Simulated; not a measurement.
The system is Ge2W.

```
CELL_PARAMETERS angstrom
-1.66000 1.66000 4.09600
1.66000 -1.66000 4.09600
1.66000 1.66000 -4.09600
ATOMIC_POSITIONS crystal
W 0.00000 0.00000 0.00000
Ge 0.66670 0.66670 0.00000
Ge 0.33330 0.33330 0.00000
```

| Item | Value |
| --- | --- |
| Program | unnamed code |
| Task | relaxation of cell and atoms |
| Functional | PBE |
| Potentials or basis | built-in PAW |
| Cutoff | 420 eV (not typed: the program's choice for these potentials) |
| k mesh | 8 × 8 × 8 |
| Occupations | fermi-dirac, width 0.05 eV |
| Spin | no spin polarisation |

At the start: volume 15.05 Å³/atom.

How do energy, volume and symmetry change on relaxing?

It ends after 6 steps and the volume is 15.44 Å³/atom (+2.6 %); space group I4/mmm (No. 139, to 0.05 Å).

Step by step:
```tsv
step	energy change (eV)	largest force (eV/Å)	volume (Å³)
1	0.0000	0.5893	45.15
2	-0.0283	0.0929	47.04
3	-0.0357	0.0123	46.37
4	-0.0358	0.0170	46.31
5	-0.0358	0.0002	46.31
6	-0.0361	0.0001	46.31
```

Final structure:
```
CELL_PARAMETERS angstrom
-1.67280 1.67280 4.13731
1.67280 -1.67280 4.13731
1.67280 1.67280 -4.13731
ATOMIC_POSITIONS crystal
W 0.00000 0.00000 0.00000
Ge 0.66222 0.66222 0.00000
Ge 0.33778 0.33778 0.00000
```

Caveat: the plane-wave basis is chosen anew once the cell has moved, so the energies of steps on either side of that aren't comparable.

Cost: the PBE cell relaxation behind this (3 atoms in its input) took 12 s of wall time on 2 threads of Arm Neoverse V1, with a peak memory of 0.38 GiB. Command: `dft run input.yaml --threads 2 --pin off --max-ram 5632MiB --backend cpu --events-out ev --progress --plain --runs-dir out`. The host was shared, and the program was a development build.
